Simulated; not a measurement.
# Sc2CO(001) (R-3m bulk, slab 10 Å thick): relaxation and tunnelling images

The task: relax Sc2CO(001) (R-3m bulk, slab 10 Å thick) and compute the vacuum tail of its states by energy, as an STM tip samples it.

Method: DFT PBE, scalar-relativistic, plane waves, PAW.

### 1 The system as given

It takes space group P-3m1 (No. 164, trigonal). The conventional cell has a = 3.243 Å, b = 3.243 Å, c = 28.580 Å, α = 90.00°, β = 90.00°, γ = 120.00°. O (site symmetry 3m) has 3 Sc at 2.33 Å as nearest neighbours. Around Sc (site symmetry 3m) lie 3 C at 2.26 Å and 3 O at 2.33 Å. C (site symmetry 3m) has 6 Sc at 2.26 Å as nearest neighbours. O (site symmetry -3m) has 6 Sc at 2.33 Å as nearest neighbours.

Coordinates:

```cif
data_structure
_symmetry_space_group_name_H-M 'P-3m1'
_symmetry_Int_Tables_number 164
_cell_length_a 3.2428
_cell_length_b 3.2428
_cell_length_c 28.5801
_cell_angle_alpha 90.000
_cell_angle_beta 90.000
_cell_angle_gamma 120.000
_cell_volume 260.27
loop_
_atom_site_label
_atom_site_type_symbol
_atom_site_symmetry_multiplicity
_atom_site_Wyckoff_symbol
_atom_site_fract_x
_atom_site_fract_y
_atom_site_fract_z
_atom_site_occupancy
O1 O 2 d 0.33333 0.66667 0.31490 1
Sc1 Sc 2 c 0.00000 0.00000 0.36317 1
C1 C 2 d 0.66667 0.33333 0.40745 1
Sc2 Sc 2 d 0.33333 0.66667 0.45173 1
O2 O 1 b 0.00000 0.00000 0.50000 1
```

Slab cut from the bulk at the bulk's listed lattice constants, lower half held.

### 2 Relaxing the atoms

input.yaml reads:

```yaml
crystal:
  lattice:
    - [3.24277833, 0.0, 0.0]
    - [-1.62138916, 2.80832841, 0.0]
    - [0.0, 0.0, 28.5801278557]
  atoms:
    - { symbol: O, position: [0.66666667, 0.33333333, 0.3149041196] }
    - { symbol: Sc, position: [0.33333333, 0.66666667, 0.3631693297] }
    - { symbol: C, position: [0.0, 0.0, 0.4074520598] }
    - { symbol: Sc, position: [0.66666667, 0.33333333, 0.4517347899] }
    - { symbol: O, position: [0.33333333, 0.66666667, 0.5] }
    - { symbol: Sc, position: [0.0, 0.0, 0.5482652101] }
    - { symbol: C, position: [0.66666667, 0.33333333, 0.5925479402] }
    - { symbol: Sc, position: [0.33333333, 0.66666667, 0.6368306703] }
    - { symbol: O, position: [0.0, 0.0, 0.6850958804] }
basis:
  ecutwfc: 420.0
  fft_grid_basis: typed
kpoints:
  mp_grid: { grid: [9, 9, 1] }
hamiltonian:
  xc: pbe
scf:
  occupations: { method: gaussian, width: 0.05 }
output:
  forces: true
  eigenvalues: true
efield:
  axis: 3
  dipole_correction: true
  ramp_width: 0.04
relax:
  adjacent_minimum: "off"
  f_tol: 0.04
  max_steps: 40
  constraints: [{ sites: [0, 1, 2, 3] }]
```

On the command line:

```console
> dft run input.yaml --threads 1 --pin off --max-ram 2211MiB --backend cpu --events-out ev --progress --plain --runs-dir out
```

Standard output:

```text
Warning: RAYON_NUM_THREADS=1 ignored (pool sized by the plan → 1); use --threads N
Engine: dft, x86_64-unknown-linux-gnu
Pseudopotentials: kind: paw
Pseudopotential: O, paw, valence charge 6, recommended cutoff 420 eV (normal), O.paw
Pseudopotential: Sc, paw, valence charge 11, recommended cutoff 420 eV (normal), Sc.paw
Pseudopotential: C, paw, valence charge 4, recommended cutoff 420 eV (normal), C.paw
Functional definition: PBE
  parameter kappa = 0.804
  parameter beta = 0.06672455060314922
  exchange = pbe_x(kappa = kappa, mu = beta*pi^2/3)
  correlation = pbe_c(beta = beta)
Crystal: 9 atoms, lattice volume = 260.273 Å³
Basis set: ecut = 420 eV, 5183 PW (Γ), exchange–correlation on 48×48×384 points (8 copies of the dense FFT grid, shifted against one another)
Bands: 44, of which v1, the nominal top of the filled ones, is band 35 counted from 1 (34 counted from 0)
Symmetry: 6 space group operations
k-points: 12 of 81 (time reversal used)
Non-local potential: O, projectors of the file, l = 0: 2, l = 1: 2, l = 2: 1
Non-local potential: Sc, projectors of the file, l = 0: 3, l = 1: 2, l = 2: 3, l = 3: 1
Non-local potential: C, projectors of the file, l = 0: 2, l = 1: 2, l = 2: 1
PAW form: soft (Blöchl's): semilocal exchange-correlation on the pseudo side does not see the compensation charge
PAW one-centre angular grid: O, 110 points (default); XC on 64 Gauss nodes
PAW one-centre angular grid: Sc, 590 points (default); XC on 64 Gauss nodes
PAW one-centre angular grid: C, 110 points (default); XC on 64 Gauss nodes
Initial density: superposition of atomic densities (neutral atoms: chi_scale 0, normalization atom), corrected by the library's trained network
Initial wavefunctions: pseudopotential atomic-orbital guess
Functional: x = pbe(κ = 0.804, μ = 0.2195149727645171), c = pbe(β = 0.06672455060314922)
SCF iter   1: F=—  HF=-10752.741990 eV  |F-HF|=—  |Δ(HF+E_count)|=         —  Δρ=6.58e-3  dr2=6.03e-1  ethr=1.77e-3  p=0.000 e·Å  D=2.43e-13 V/Å  ΔV_dip=-0.00 eV  dr2_dipole=2.62e-6  V_vac-E_F(+/−)=9.35/9.35 eV  ⟨swp⟩=7.4  Hψ=2423  notcnv=0  defer=5
efield: sawtooth ramp at fractional position 0.9800 (placed from the atoms, in the widest stretch of the axis that holds none; the zero of the levels goes with the place), width 0.0400; the density the first Hamiltonian is built on has a dipole p = 0.000 e·Å; the dipole correction subtracts the counter field D = 2.43e-13 V/Å, which shifts the + side's vacuum level by -0.00 eV against the − side's; the planar-averaged density in the ramp window peaks in size at 6.5e-6 e/Å³
preconditioner: auto → LDOS  [metal: Δε(μ)=0.017 eV  Ē_g=8.156 eV  σ=0.050 eV  W_gap=0.19  n_scr=18 (ndim 8)  ℏωp=14.2 eV  f_vac=0.551  D(μ)=9.85/eV (n_scr^D=100)  β→1.0]
SCF iter   2: F=—  HF=-10752.723094 eV  |F-HF|=—  |Δ(HF+E_count)|=   1.89e-2  Δρ=3.31e-3  dr2=8.52e-2  ethr=8.61e-4  p=-0.000 e·Å  D=-1.15e-5 V/Å  ΔV_dip=0.00 eV  dr2_dipole=2.33e-5  V_vac-E_F(+/−)=9.20/9.20 eV  ⟨swp⟩=1.2  Hψ=628  notcnv=0  defer=31
SCF iter   3: F=—  HF=-10752.721662 eV  |F-HF|=—  |Δ(HF+E_count)|=   1.43e-3  Δρ=1.76e-3  dr2=4.59e-2  ethr=1.22e-4  p=-0.000 e·Å  D=-6.81e-6 V/Å  ΔV_dip=0.00 eV  dr2_dipole=2.20e-6  V_vac-E_F(+/−)=9.22/9.22 eV  ⟨swp⟩=1.5  Hψ=548  notcnv=0  defer=38
SCF iter   4: F=—  HF=-10752.720049 eV  |F-HF|=—  |Δ(HF+E_count)|=   1.61e-3  Δρ=4.09e-4  dr2=1.55e-3  ethr=6.56e-5  p=-0.000 e·Å  D=-8.27e-6 V/Å  ΔV_dip=0.00 eV  dr2_dipole=9.48e-7  V_vac-E_F(+/−)=9.22/9.22 eV  ⟨swp⟩=1.0  Hψ=490  notcnv=0  defer=38
SCF iter   5: F=—  HF=-10752.720089 eV  |F-HF|=—  |Δ(HF+E_count)|=   3.97e-5  Δρ=1.03e-4  dr2=2.70e-5  ethr=2.22e-6  p=-0.000 e·Å  D=-3.37e-6 V/Å  ΔV_dip=0.00 eV  dr2_dipole=2.39e-7  V_vac-E_F(+/−)=9.23/9.23 eV  ⟨swp⟩=2.0  Hψ=680  notcnv=0  defer=38
SCF iter   6: F=-10752.720106 eV  HF=-10752.720102 eV  |F-HF|=3.31e-6  |Δ(HF+E_count)|=   1.36e-5  Δρ=3.61e-5  dr2=2.53e-6  ethr=3.85e-8  p=-0.000 e·Å  D=-2.34e-6 V/Å  ΔV_dip=0.00 eV  dr2_dipole=1.32e-8  V_vac-E_F(+/−)=9.23/9.23 eV  ⟨swp⟩=14.1  Hψ=2569  notcnv=0
SCF 1 converged in 6 iterations: F = -10752.720106 eV  dr2 = 2.53e-6
relax step   1: F+E_penalty+E_count = -10752.72010561 eV  Δ(F+E_penalty+E_count) = +0.000e0 eV  max|allowed force component| = 5.210e0 eV/Å  Δτ_max = 0.0000 Å  (6 SCF iters, dr2 threshold 4.00e-5 eV, accepted)
[... from here on, the SCF cycles and remarks between the steps are left out ...]
relax step   2: F+E_penalty+E_count = -10754.07003742 eV  Δ(F+E_penalty+E_count) = -1.350e0 eV  max|allowed force component| = 3.039e0 eV/Å  Δτ_max = 0.1981 Å  (8 SCF iters, dr2 threshold 1.00e-4 eV, accepted)
relax step   3: F+E_penalty+E_count = -10754.42036441 eV  Δ(F+E_penalty+E_count) = -3.503e-1 eV  max|allowed force component| = 1.141e0 eV/Å  Δτ_max = 0.1991 Å  (8 SCF iters, dr2 threshold 1.00e-4 eV, accepted)
relax step   4: F+E_penalty+E_count = -10754.47173363 eV  Δ(F+E_penalty+E_count) = -5.137e-2 eV  max|allowed force component| = 4.773e-1 eV/Å  Δτ_max = 0.1079 Å  (6 SCF iters, dr2 threshold 1.00e-4 eV, accepted)
relax step   5: F+E_penalty+E_count = -10754.49414822 eV  Δ(F+E_penalty+E_count) = -2.241e-2 eV  max|allowed force component| = 2.777e-1 eV/Å  Δτ_max = 0.0662 Å  (7 SCF iters, dr2 threshold 3.21e-5 eV, accepted)
relax step   6: F+E_penalty+E_count = -10754.49571950 eV  Δ(F+E_penalty+E_count) = -1.571e-3 eV  max|allowed force component| = 1.502e-1 eV/Å  Δτ_max = 0.0405 Å  (7 SCF iters, dr2 threshold 1.35e-5 eV, accepted)
relax step   7: F+E_penalty+E_count = -10754.49783269 eV  Δ(F+E_penalty+E_count) = -2.113e-3 eV  max|allowed force component| = 7.264e-2 eV/Å  Δτ_max = 0.0171 Å  (8 SCF iters, dr2 threshold 6.60e-6 eV, accepted)
relax step   8: F+E_penalty+E_count = -10754.49814507 eV  Δ(F+E_penalty+E_count) = -3.124e-4 eV  max|allowed force component| = 8.185e-3 eV/Å  Δτ_max = 0.0052 Å  (9 SCF iters, accepted)
SCF converged after 9 iterations
Free energy (F): -10754.498145 eV
Harris-Foulkes:  -10754.498145 eV  (|F-HF|=1.41e-8)
Internal energy: -10754.486856 eV  (E = F + TS)
E sigma→0 (E₀):  -10754.492501 eV
Entropy (-TS):   -0.011289 eV (-1.254 meV/atom)
Fermi energy:    -0.456516 eV
Dipole field:    D = 0.083596 V/Å  (p = 0.120241 e·Å, saw-weighted, corrected)
Work function:   Φ+ = 6.8627 eV   Φ− = 9.2519 eV
Levels:          The Fermi level and band energies are counted from a zero that moves with the ramp; work functions are not
--- Per-component energies (eV) ---
  E_band       = -1244.555389
  E_kinetic    = 1745.675176
  E_local      = -84328.680402  (includes V_loc(G=0)·N_el)
  E_nonlocal   = 518.809452
  E_hartree    = 41159.824354
  E_xc         = -739.158853
  E_vxc        = -923.891201  (∫ρ·V_xc dr)
  E_paw        = -4488.464527  (= ΣΔE_a)
  E_vpaw       = -575.873707  (= ΣTr[D̂ρ^β])
  E_aug_tail   = 0.007266  (compensation charges beyond the density's cutoff)
  E_efield     = 0.005026  (sawtooth field / dipole correction)
  E_vefield    = -0.270564  (∫n·V_field dr)
  E_ewald      = 35377.495652
  E_smearing   = -0.011289  (= −TS)
  E_closure    = -0.000000  (closes the sum)
  Σ components = -10754.498145   (vs F -10754.498145, Δ=0.00e0)
--- Forces (eV/Å), atoms counted from 1 ---
  atom   1  O     -0.00000000     0.00000000     3.49167791
  atom   2  Sc     0.00000000    -0.00000000    -5.23980633
  atom   3  C     -0.00000000     0.00000000     1.18033141
  atom   4  Sc    -0.00000000     0.00000000     0.57157812
  atom   5  O      0.00000000     0.00000000    -0.00113989
  atom   6  Sc     0.00000000    -0.00000000     0.00417710
  atom   7  C      0.00000000    -0.00000000    -0.00818470
  atom   8  Sc     0.00000000    -0.00000000     0.00265067
  atom   9  O     -0.00000000    -0.00000000    -0.00127973
  max |Σ_I F_I| component: 4.56e-6 eV/Å
--- Band table (eV; the first three rows and the last of 12) ---
  k-point 0: bands = ["-48.9763", "-48.7814", "-47.9589", "-47.8157", "-27.8056", "-27.5085", "-27.4400", "-27.4400", "-27.2492", "-27.2492", "-26.6941", "-26.4646", "-26.4283", "-26.4283", "-26.2877", "-26.2877", "-18.9207", "-16.9025", "-15.7643", "-9.7801", "-9.6001", "-5.3477", "-4.2738", "-4.2738", "-3.3081", "-3.1360", "-3.1360", "-2.6685", "-1.2359", "-1.2034", "-1.2034", "-0.4269", "-0.1454", "-0.1454", "0.2296", "0.2296", "2.2338", "2.3324", "2.3324", "2.9293", "3.0111", "3.0111", "3.9273", "4.0914"]
[... 3 lines left out ...]
--- Relaxed structure (8 steps of the walk, 8 accepted, 0 SCFs on fresh bases) ---
  F+E_penalty+E_count = -10754.49814507 eV   max|allowed force component| = 8.185e-3 eV/Å
  atoms:
    - { symbol: O, position: [0.6666666666666666, 0.3333333333333333, 0.3149041195999999] }
    - { symbol: Sc, position: [0.33333333333333326, 0.6666666666666666, 0.3631693297] }
    - { symbol: C, position: [0.0, 0.0, 0.4074520598] }
    - { symbol: Sc, position: [0.6666666666666666, 0.3333333333333333, 0.4517347899] }
    - { symbol: O, position: [0.33333333333333326, 0.6666666666666666, 0.49997356132843535] }
    - { symbol: Sc, position: [-1.3589811796142626e-28, 1.3588569391252093e-28, 0.5486705141669385] }
    - { symbol: C, position: [0.6666666666666666, 0.3333333333333333, 0.5926490975279839] }
    - { symbol: Sc, position: [0.33333333333333326, 0.6666666666666666, 0.651344866970696] }
    - { symbol: O, position: [2.6211534143440153e-27, -2.621174121902392e-27, 0.677277838444394] }
```

Run time: 62 s. Hardware: 1 thread of Intel Xeon 6975P-C (Granite Rapids), shared host; peak memory 0.51 GiB.

Step by step:

```
step  energy from step 1 (eV/cell)  largest force component (eV/Å)
   1                        0.0000                          5.2103
   2                       -1.3499                          3.0390
   3                       -1.7003                          1.1415
   4                       -1.7516                          0.4773
   5                       -1.7740                          0.2777
   6                       -1.7756                          0.1502
   7                       -1.7777                          0.0726
   8                       -1.7780                          0.0082
```

Step 1 is the start.

A dipole layer in the vacuum cancels the field that periodic copies would set up if the slab's two faces differ.

Atoms 1, 2, 3, 4 (counted from 1; the input counts from 0) are held at their places.

From the log: work function 6.86 eV (top face), 9.25 eV (bottom face); dipole along +c 0.120 e·Å per cell.

(Part 1 of 2 ends here.)
